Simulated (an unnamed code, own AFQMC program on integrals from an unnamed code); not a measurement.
**GaBGeH (doublet): AFQMC on the coupled-cluster ladder at distance Ga3–H4 = 1.555 Å, cc-pVDZ**

Aim: compute GaBGeH (doublet) with auxiliary-field quantum Monte Carlo on the same integrals as coupled cluster, and set the energies side by side.

Computed with the unnamed code, Gaussian basis, and an in-house AFQMC program on its integrals; all values are calculated. Level: cc-pVDZ, frozen cores.

To be run: PBE (unrestricted); r2SCAN (unrestricted); PBE0 (unrestricted); B3LYP (unrestricted); wB97M-V (unrestricted); B2PLYP (unrestricted); CCSD(T) on ROHF; CCSDT(Q) on ROHF; Phaseless AFQMC, CISD trial on ROHF; Phaseless AFQMC, single-determinant trial on ROHF; Free-projection AFQMC, CISD trial on ROHF; CCSD(T) on UHF; CCSDT(Q) on UHF; Phaseless AFQMC, CISD trial on UHF; Phaseless AFQMC, single-determinant trial on UHF; Free-projection AFQMC, CISD trial on UHF.

18 further runs of the same task are left out: 2 that didn't finish, 16 set aside as unsound or not needed. Runs told in other sessions of the task aren't counted.

**1. The geometry**

The geometry derives from a PBE0/def2-TZVP stationary point (not a proven minimum). One bond is set to the value named and the two fragments are kept rigid. No spin-orbit coupling is included. The filled d shell of Ge, Ga may be among the frozen orbitals whatever the setting's name suggests.

4 atoms, charge 0, spin multiplicity 2.

Atoms are counted from 1 here; the program's logs count them from 0.

Bond lengths: B1–Ge2 1.894 Å, B1–Ga3 1.989 Å, Ge2–Ga3 2.532 Å, Ga3–H4 1.555 Å. Angles: Ge2–B1–Ga3 81.4°, B1–Ge2–Ga3 51.0°, B1–Ga3–Ge2 47.7°, B1–Ga3–H4 159.5°, Ge2–Ga3–H4 152.8°.

**2. PBE (unrestricted)**

Input file in.yaml:

```yaml
crystal:
  periodic: [false, false, false]
  atoms:
    - {symbol: B, position_ang: [0.000000, -1.370482, 0.096984]}
    - {symbol: Ge, position_ang: [0.000000, 0.130907, 1.251342]}
    - {symbol: Ga, position_ang: [0.000000, 0.065420, -1.279968]}
    - {symbol: H, position_ang: [0.000000, 0.739999, -2.681488]}
basis:
  gaussian: {orbitals: cc-pVDZ}
magnetization: {spin_polarized: true, initial_magnetization: 1}
hamiltonian: {xc: {name: PBE}}
output: {orbitals: {seedname: orbitals}}
```

On the command line:

```console
> dft run in.yaml --threads 1 --pin off --events-out ev --progress --plain --max-ram 1382MiB
```

Output:

```text
Functional definition: PBE
  name "PBE"
  cite "Perdew, Burke & Ernzerhof, Phys. Rev. Lett. 77, 3865 (1996) doi:10.1103/PhysRevLett.77.3865"
  parent pbe
  parameter kappa = 0.804
  parameter beta = 0.06672455060314922
  exchange = pbe_x(kappa = kappa, mu = beta*pi^2/3)
  correlation = pbe_c(beta = beta)
965 factors; their error is unknown
mean field evaluation 1: about -109559.2878 eV, gradient 3.3e1 eV
mean field evaluation 2: about -109529.8541 eV, gradient 5.4e1 eV
mean field evaluation 4: about -109565.9442 eV, gradient 8.6e0 eV
mean field evaluation 8: about -109566.5777 eV, gradient 9.6e-2 eV
mean field evaluation 16: about -109566.5576 eV, gradient 3.9e-4 eV
mean field evaluation 32: about -109566.1857 eV, gradient 1.1e0 eV
mean field -109566.55762494 eV, -4026.4967258363 hartree, gradient 6.6e-5 eV, S^2 0.756539; 5 other end points of the search recorded, 0 dependent functions left out
reference -109566.55765675 eV, -4026.4967270055 hartree; 35, 34 occupied and 38, 39 virtual orbitals, 965 factors
Total energy: -109566.55765675 eV, -4026.4967270055 hartree
```

It took 2.9 s on 1 thread of AMD EPYC 9R45 (Zen 5), shared host.

From the report: ⟨S²⟩ of the determinant 0.757 (pure doublet: 0.75).

**3. r2SCAN (unrestricted)**

Edit in.yaml of step 2 so:

```diff
@@ -10,3 +10,2 @@
 magnetization: {spin_polarized: true, initial_magnetization: 1}
-hamiltonian: {xc: {name: PBE}}
-output: {orbitals: {seedname: orbitals}}
+hamiltonian: {xc: {name: r2SCAN}}
```

Same command.

Output, shortened:

```text
Functional definition: r2SCAN
  name "r2SCAN"
  cite "Furness, Kaplan, Ning, Perdew & Sun, J. Phys. Chem. Lett. 11, 8208 (2020) doi:10.1021/acs.jpclett.0c02405"
  cite "Furness, Kaplan, Ning, Perdew & Sun, J. Phys. Chem. Lett. 11, 9248 (2020) doi:10.1021/acs.jpclett.0c03077"
  parent r2scan
[...]
965 factors; their error is unknown
[...]
mean field -109582.93972531 eV, -4027.0987569208 hartree, gradient 6.0e-5 eV, S^2 0.771227; 7 other end points of the search recorded, 0 dependent functions left out
reference -109582.93973777 eV, -4027.0987573786 hartree; 35, 34 occupied and 38, 39 virtual orbitals, 965 factors
Total energy: -109582.93973777 eV, -4027.0987573786 hartree
```

Wall time 12 s (1 thread of AMD EPYC 9R45 (Zen 5), shared host).

From the report: ⟨S²⟩ of the determinant 0.771 (pure doublet: 0.75).

**4. PBE0 (unrestricted)**

Edit in.yaml of step 3 so:

```diff
@@ -10,2 +10,3 @@
 magnetization: {spin_polarized: true, initial_magnetization: 1}
-hamiltonian: {xc: {name: r2SCAN}}
+hamiltonian: {xc: {name: PBE0}}
+output: {orbitals: {seedname: orbitals}}
```

Same command.

Output, shortened:

```text
Functional definition: PBE0
  name "PBE0"
  cite "Adamo & Barone, J. Chem. Phys. 110, 6158 (1999) doi:10.1063/1.478522"
  cite "Perdew, Burke & Ernzerhof, Phys. Rev. Lett. 77, 3865 (1996) doi:10.1103/PhysRevLett.77.3865"
  parent pbe
[...]
828 factors; integrals over basis functions are off by at most 6.5e-4 eV
[...]
mean field -109569.02180874 eV, -4026.5872829207 hartree, gradient 2.0e-5 eV, S^2 0.763966; 5 other end points of the search recorded, 0 dependent functions left out
reference -109569.02183264 eV, -4026.5872837991 hartree; 35, 34 occupied and 38, 39 virtual orbitals, 828 factors
Total energy: -109569.02183264 eV, -4026.5872837991 hartree
```

It took 3 s on 1 thread of AMD EPYC 9R45 (Zen 5), shared host.

From the report: ⟨S²⟩ of the determinant 0.764 (pure doublet: 0.75).

**5. B3LYP (unrestricted)**

Edit in.yaml of step 4 so:

```diff
@@ -10,3 +10,2 @@
 magnetization: {spin_polarized: true, initial_magnetization: 1}
-hamiltonian: {xc: {name: PBE0}}
-output: {orbitals: {seedname: orbitals}}
+hamiltonian: {xc: {name: B3LYP}}
```

The command is unchanged.

Output, shortened:

```text
Functional definition: B3LYP
  name "B3LYP"
  cite "Stephens, Devlin, Chabalowski & Frisch, J. Phys. Chem. 98, 11623 (1994) doi:10.1021/j100096a001"
  cite "Becke, Phys. Rev. A 38, 3098 (1988) doi:10.1103/PhysRevA.38.3098"
  cite "Lee, Yang & Parr, Phys. Rev. B 37, 785 (1988) doi:10.1103/PhysRevB.37.785"
  cite "Vosko, Wilk & Nusair, Can. J. Phys. 58, 1200 (1980) doi:10.1139/p80-159"
[...]
828 factors; integrals over basis functions are off by at most 6.5e-4 eV
[...]
mean field -109586.60465077 eV, -4027.2334404472 hartree, gradient 2.0e-5 eV, S^2 0.758892; 1 other end points of the search recorded, 0 dependent functions left out
reference -109586.60485652 eV, -4027.2334480083 hartree; 35, 34 occupied and 38, 39 virtual orbitals, 828 factors
Total energy: -109586.60485652 eV, -4027.2334480083 hartree
```

Wall time 2.3 s (1 thread of AMD EPYC 9R45 (Zen 5), shared host).

From the report: ⟨S²⟩ of the determinant 0.759 (pure doublet: 0.75).

**6. wB97M-V (unrestricted)**

Edit in.yaml of step 5 so:

```diff
@@ -10,2 +10,3 @@
 magnetization: {spin_polarized: true, initial_magnetization: 1}
-hamiltonian: {xc: {name: B3LYP}}
+hamiltonian: {xc: {name: wB97M-V}}
+output: {orbitals: {seedname: orbitals}}
```

The command is unchanged.

Output, shortened:

```text
Functional definition: wB97M-V
  name "wB97M-V"
  cite "Mardirossian & Head-Gordon, J. Chem. Phys. 144, 214110 (2016) doi:10.1063/1.4952647"
  cite "Becke, J. Chem. Phys. 107, 8554 (1997) doi:10.1063/1.475007"
  cite "Vydrov & Van Voorhis, J. Chem. Phys. 133, 244103 (2010) doi:10.1063/1.3521275"
  # Of w^i u^j: cxij and so on, Table III.
[...]
  gx(w, u) = 1 - cx + cx01*u + cx10*w
  gss(w, u) = css00 + css04*u^4 + css10*w + css20*w^2 + css43*w^4*u^3
  gos(w, u) = cos00 + cos10*w + (cos20 + cos21*u)*w^2 + (cos60 + cos61*u)*w^6
[...]
      + integral(e_c_pw_mod_opposite_spin*gos(b97_w_opposite, b97_u_opposite)) + vv10(b, c)
828 factors; integrals over basis functions are off by at most 6.5e-4 eV
225 factors; integrals over basis functions are off by at most 3.5e-6 eV
[...]
mean field -109577.56439041 eV, -4026.9012170067 hartree, gradient 2.6e-5 eV, S^2 0.765175; 3 other end points of the search recorded, 0 dependent functions left out
reference -109577.56442852 eV, -4026.9012184073 hartree; 35, 34 occupied and 38, 39 virtual orbitals, 828 factors
Total energy: -109577.56442852 eV, -4026.9012184073 hartree
```

It took 10 s on 1 thread of AMD EPYC 9R45 (Zen 5), shared host; peak memory 0.38 GiB.

From the report: ⟨S²⟩ of the determinant 0.765 (pure doublet: 0.75).

**7. B2PLYP (unrestricted)**

Edit in.yaml of step 6 so:

```diff
@@ -10,3 +10,3 @@
 magnetization: {spin_polarized: true, initial_magnetization: 1}
-hamiltonian: {xc: {name: wB97M-V}}
-output: {orbitals: {seedname: orbitals}}
+hamiltonian: {xc: {name: B2PLYP}}
+correlation: {electrons: outside_noble_gas}
```

The command is unchanged.

Output, shortened:

```text
Functional definition: B2PLYP
  name "B2PLYP"
  cite "Grimme, J. Chem. Phys. 124, 034108 (2006) doi:10.1063/1.2148954"
  cite "Becke, Phys. Rev. A 38, 3098 (1988) doi:10.1103/PhysRevA.38.3098"
  cite "Lee, Yang & Parr, Phys. Rev. B 37, 785 (1988) doi:10.1103/PhysRevB.37.785"
[...]
828 factors; integrals over basis functions are off by at most 6.5e-4 eV
[...]
mean field -109558.28504566 eV, -4026.1927141552 hartree, gradient 9.6e-6 eV, S^2 0.779004; 6 other end points of the search recorded, 0 dependent functions left out
29 core orbitals not correlated: weight in the atoms' cores, before any rotation towards them, 0.994 or more for the frozen orbitals, at most 0.004 for the correlated occupied ones
reference -109558.28517622 eV, -4026.1927189532 hartree; 6, 5 occupied and 38, 39 virtual orbitals, 828 factors
second order -7.89071140 eV of doubles, -0.00000000 eV of singles
Total energy: -109560.41566830 eV, -4026.2710130930 hartree
```

It took 4.3 s on 1 thread of AMD EPYC 9R45 (Zen 5), shared host.

From the report: ⟨S²⟩ of the determinant 0.779 (pure doublet: 0.75).

**8. CCSD(T) on ROHF**

Edit in.yaml of step 7 so:

```diff
@@ -9,4 +9,3 @@
   gaussian: {orbitals: cc-pVDZ}
-magnetization: {spin_polarized: true, initial_magnetization: 1}
-hamiltonian: {xc: {name: B2PLYP}}
-correlation: {electrons: outside_noble_gas}
+magnetization: {spin_polarized: false, initial_magnetization: 1}
+correlation: {method: ccsd_t, electrons: outside_noble_gas, hamiltonian_folder: ham}
```

Same command.

Output, shortened:

```text
Functional definition: HF
  name "HF"
  cite "Fock, Z. Phys. 61, 126 (1930) doi:10.1007/BF01340294"
  parent pbe
[...]
828 factors; integrals over basis functions are off by at most 6.5e-4 eV
[...]
mean field -109490.20446212 eV, -4023.6907988568 hartree, gradient 4.2e-6 eV, S^2 0.750000; 12 other end points of the search recorded, 0 dependent functions left out
[...]
determinant -109490.20446212 eV, -4023.6907988568 hartree, with singles and doubles -109496.94444150 eV, -4023.9384885303 hartree
determinant -109489.93142442 eV, -4023.6807649065 hartree, with singles and doubles -109496.28235139 eV, -4023.9141571678 hartree
determinant -109488.42398108 eV, -4023.6253673854 hartree, with singles and doubles -109495.00716986 eV, -4023.8672951107 hartree
determinant -109487.73899329 eV, -4023.6001945484 hartree, with singles and doubles -109494.72699569 eV, -4023.8569988999 hartree
determinant -109487.41654460 eV, -4023.5883447778 hartree, with singles and doubles -109493.43301115 eV, -4023.8094458452 hartree
29 core orbitals not correlated: weight in the atoms' cores, before any rotation towards them, 0.997 or more for the frozen orbitals, at most 0.003 for the correlated occupied ones
reference -109490.20446212 eV, -4023.6907988568 hartree; 6, 5 occupied and 38, 39 virtual orbitals, 828 factors
second order -6.01846987 eV of doubles, -0.08811718 eV of singles
cycle   1  -6.73906302 eV  change    9.2e-4 eV  update   4.7e-3
[...]
cycle   9  -6.74303560 eV  change    1.7e-6 eV  update   9.3e-6
perturbative correction -0.46693274 eV, -0.0171594615 hartree
Total energy: -109497.41443046 eV, -4023.9557603062 hartree
```

It took 12 s on 1 thread of AMD EPYC 9R45 (Zen 5), shared host.

From the report: correlation -7.2100 eV; T1 0.044; largest double amplitude 0.08.

This run also writes the integrals to the folder ham.

**9. CCSDT(Q) on ROHF**

Edit in.yaml of step 8 so:

```diff
@@ -10,2 +10,2 @@
 magnetization: {spin_polarized: false, initial_magnetization: 1}
-correlation: {method: ccsd_t, electrons: outside_noble_gas, hamiltonian_folder: ham}
+correlation: {method: ccsdt_q, electrons: outside_noble_gas}
```

Launched as before.

Output, shortened:

```text
Functional definition: HF
  name "HF"
  cite "Fock, Z. Phys. 61, 126 (1930) doi:10.1007/BF01340294"
  parent pbe
[...]
1450 factors; integrals over basis functions are off by at most 1.4e-7 eV
[...]
mean field -109490.20462888 eV, -4023.6908049852 hartree, gradient 2.0e-6 eV, S^2 0.750000; 12 other end points of the search recorded, 0 dependent functions left out
[...]
determinant -109490.20462888 eV, -4023.6908049852 hartree, with singles and doubles -109496.94462051 eV, -4023.9384951089 hartree
determinant -109489.93159105 eV, -4023.6807710298 hartree, with singles and doubles -109496.28253278 eV, -4023.9141638335 hartree
determinant -109488.42415375 eV, -4023.6253737311 hartree, with singles and doubles -109495.00735864 eV, -4023.8673020482 hartree
determinant -109487.73915880 eV, -4023.6002006310 hartree, with singles and doubles -109494.72717677 eV, -4023.8570055545 hartree
determinant -109487.41670908 eV, -4023.5883508221 hartree, with singles and doubles -109493.43307675 eV, -4023.8094482561 hartree
29 core orbitals not correlated: weight in the atoms' cores, before any rotation towards them, 0.997 or more for the frozen orbitals, at most 0.003 for the correlated occupied ones
reference -109490.20462888 eV, -4023.6908049852 hartree; 6, 5 occupied and 38, 39 virtual orbitals, 1450 factors
second order -6.01849786 eV of doubles, -0.08811708 eV of singles
cycle   1  -6.33017924 eV  change   -2.2e-1 eV  update   1.3e-1
[...]
cycle  21  -7.24365907 eV  change    2.0e-7 eV  update   8.1e-7
perturbative correction -0.04641588 eV, -0.0017057522 hartree
Total energy: -109497.49470383 eV, -4023.9587102983 hartree
```

It took 35 s on 1 thread of AMD EPYC 9R45 (Zen 5), shared host; peak memory 0.65 GiB.

From the report: correlation -7.2901 eV; T1 0.047; largest double amplitude 0.09.

**10. Phaseless AFQMC, CISD trial on ROHF**

It reads the integrals that the CCSD(T) run on this determinant wrote.

On the command line:

```console
> afqmc ham --method phaseless --trial cisd --walkers 60 --populations 1 --least-time 40 --time-step 0.005 --steps-per-block 50 --equilibration-blocks 28 --max-blocks 300 --target-error 0.0004 --factor-cut 1e-05 --start spin_pure --seed 5009 --release-times 0.24,0.51,0.99,1.62,2.4 --release-step 0.03 --release-every 4 --taylor-order 6
```

Output:

```text
orbitals 44  electrons 6 5  factors 381 of 828
reference energy -4023.69079886 Eh
CCSD correlation -0.24780201 Eh in 16 cycles, weight of the determinant in the CISD state 0.7989
energy of the start -4023.938597 Eh
 block  time / (1/Eh)  mean weight  energy / Eh
     1     0.250  0.9991  -4023.934097
     2     0.500  1.0014  -4023.935823
     3     0.750  1.0008  -4023.939703
     4     1.000  1.0018  -4023.941353
     5     1.250  1.0007  -4023.939727
     6     1.500  1.0007  -4023.943412
     7     1.750  1.0010  -4023.945099
     8     2.000  0.9995  -4023.948988
     9     2.250  0.9993  -4023.948265
    10     2.500  0.9988  -4023.947158
    17     4.250  0.9985  -4023.957120
    25     6.250  0.9997  -4023.956457
    33     8.250  1.0014  -4023.951037
    41    10.250  1.0002  -4023.956403
    49    12.250  1.0001  -4023.943393
    57    14.250  1.0002  -4023.953684
    65    16.250  0.9991  -4023.956818
    73    18.250  0.9979  -4023.963329
    81    20.250  0.9996  -4023.957083
    89    22.250  1.0011  -4023.954230
    97    24.250  0.9995  -4023.949288
   105    26.250  1.0022  -4023.955816
   113    28.250  0.9997  -4023.955598
   121    30.250  1.0000  -4023.957233
   129    32.250  1.0000  -4023.950249
   137    34.250  1.0002  -4023.958953
   145    36.250  0.9985  -4023.959887
   153    38.250  0.9987  -4023.962117
   161    40.250  0.9998  -4023.945185
   169    42.250  1.0000  -4023.949713
   177    44.250  1.0012  -4023.968514
   185    46.250  0.9993  -4023.954935
   193    48.250  0.9999  -4023.963714
   201    50.250  1.0003  -4023.956690
   209    52.250  1.0006  -4023.956777
   217    54.250  1.0000  -4023.949453
   225    56.250  1.0004  -4023.956370
   233    58.250  0.9998  -4023.959047
   241    60.250  1.0001  -4023.959780
   249    62.250  1.0027  -4023.958654
   257    64.250  0.9987  -4023.946287
   265    66.250  1.0006  -4023.956975
   273    68.250  0.9989  -4023.960410
   281    70.250  0.9978  -4023.947078
   289    72.250  1.0009  -4023.956960
   297    74.250  1.0007  -4023.946952
   305    76.250  0.9984  -4023.953221
   313    78.250  0.9991  -4023.958620
   321    80.250  1.0003  -4023.942189
blocks merged  error / Eh  count
     1  0.000420  300
     2  0.000536  150
     4  0.000661  75
     8  0.000799  37
    16  0.000920  18
    32  0.001031  9
released: time / (1/Eh)  energy / Eh  error  mean overlap
  0.24  -4023.956309  0.000775  0.9982
  0.51  -4023.957471  0.000808  0.9945
  0.99  -4023.957014  0.000769  1.0045
  1.62  -4023.957636  0.000918  1.0145
  2.40  -4023.958214  0.001206  1.0153
energy -4023.955542 +/- 0.000920 Eh
```

Energy -109497.4085 ± 0.0250 eV. Caveats: constraint bias not in the error; error above the target.

**11. Phaseless AFQMC, single-determinant trial on ROHF**

It reads the integrals that the CCSD(T) run on this determinant wrote.

On the command line:

```console
> afqmc ham --method phaseless --trial hf --walkers 120 --populations 1 --least-time 40 --time-step 0.005 --steps-per-block 20 --equilibration-blocks 112 --max-blocks 600 --target-error 0.0012000000000000001 --factor-cut 1e-05 --start spin_pure --seed 5604 --taylor-order 6
```

Output:

```text
orbitals 44  electrons 6 5  factors 381 of 828
reference energy -4023.69079886 Eh
CCSD correlation -0.24780201 Eh in 16 cycles, weight of the determinant in the CISD state 0.7989
energy of the start -4023.690812 Eh
 block  time / (1/Eh)  mean weight  energy / Eh
     1     0.100  0.9999  -4023.726351
     2     0.200  1.0009  -4023.753714
     3     0.300  1.0020  -4023.775871
     4     0.400  1.0007  -4023.792614
     5     0.500  1.0014  -4023.813008
     6     0.600  1.0013  -4023.824488
     7     0.700  1.0001  -4023.832141
     8     0.800  1.0007  -4023.835335
     9     0.900  1.0026  -4023.845213
    10     1.000  1.0001  -4023.850816
    18     1.800  1.0002  -4023.907239
    35     3.500  1.0002  -4023.941424
    52     5.200  0.9999  -4023.937945
    69     6.900  1.0008  -4023.945978
    86     8.600  1.0013  -4023.937719
   103    10.300  0.9987  -4023.990658
   120    12.000  1.0001  -4023.976949
   137    13.700  1.0013  -4023.946248
   154    15.400  0.9991  -4023.953075
   171    17.100  0.9986  -4023.934820
   188    18.800  1.0014  -4023.949409
   205    20.500  0.9998  -4023.945677
   222    22.200  0.9999  -4023.948864
   239    23.900  0.9994  -4023.963714
   256    25.600  1.0008  -4023.957837
   273    27.300  1.0015  -4023.934973
   290    29.000  0.9996  -4023.928374
   307    30.700  1.0003  -4023.940054
   324    32.400  0.9992  -4023.944116
   341    34.100  1.0005  -4023.946390
   358    35.800  1.0012  -4023.944297
   375    37.500  1.0012  -4023.923880
   392    39.200  1.0003  -4023.927374
   409    40.900  1.0007  -4023.910285
   426    42.600  1.0010  -4023.962637
   443    44.300  0.9987  -4023.960584
   460    46.000  0.9919  -4023.973972
   477    47.700  1.0004  -4023.957639
   494    49.400  0.9990  -4023.955062
   511    51.100  0.9995  -4023.983851
   528    52.800  0.9995  -4023.940750
   545    54.500  1.0013  -4023.921637
   562    56.200  1.0001  -4023.948436
   579    57.900  1.0008  -4023.969869
   596    59.600  1.0015  -4023.940726
   613    61.300  0.9988  -4023.932433
   630    63.000  0.9996  -4023.967946
   647    64.700  1.0022  -4023.978210
   664    66.400  0.9999  -4024.012029
   681    68.100  0.9994  -4023.939579
   698    69.800  1.0003  -4023.932147
blocks merged  error / Eh  count
     1  0.000861  600
     2  0.001158  300
     4  0.001556  150
     8  0.002019  75
    16  0.002393  37
    32  0.002832  18
    64  0.002457  9
energy -4023.953681 +/- 0.002832 Eh
```

Energy -109497.3578 ± 0.0771 eV. Caveats: constraint bias not in the error; error above the target.

**12. Free-projection AFQMC, CISD trial on ROHF**

It reads the integrals that the CCSD(T) run on this determinant wrote.

On the command line:

```console
> afqmc ham --method free --trial cisd --walkers 60 --time-step 0.03 --max-blocks 80 --target-error 0.0004 --factor-cut 1e-05 --seed 830 --times 0,0.21,0.42,0.81,1.2,1.8,2.4,3 --taylor-order 8
```

Output:

```text
orbitals 44  electrons 6 5  factors 381 of 828
reference energy -4023.69079886 Eh
CCSD correlation -0.24780201 Eh in 16 cycles, weight of the determinant in the CISD state 0.7989
repeat  energy at the last time / Eh  error
    10  -4023.961027  0.002939
    20  -4023.959725  0.001855
    30  -4023.959539  0.001514
    40  -4023.958483  0.001402
    50  -4023.958293  0.001227
    60  -4023.958503  0.001119
    70  -4023.957953  0.001016
    80  -4023.958115  0.000904
time / (1/Eh)  energy / Eh  error  mean overlap
  0.00  -4023.938682  0.000283  1.2518
  0.21  -4023.943771  0.000358  1.2570
  0.42  -4023.947493  0.000352  1.2546
  0.81  -4023.951619  0.000449  1.2567
  1.20  -4023.953480  0.000507  1.2798
  1.80  -4023.954680  0.000579  1.3119
  2.40  -4023.957486  0.000767  1.2956
  3.00  -4023.958115  0.000904  1.2852
energy -4023.958115 +/- 0.000904 Eh
```

Energy -109497.4785 ± 0.0246 eV. The run doesn't count as converged. Caveats: remainder of the start not in the error; start not forgotten; error above the target.

(Part 1 of 2 ends here.)
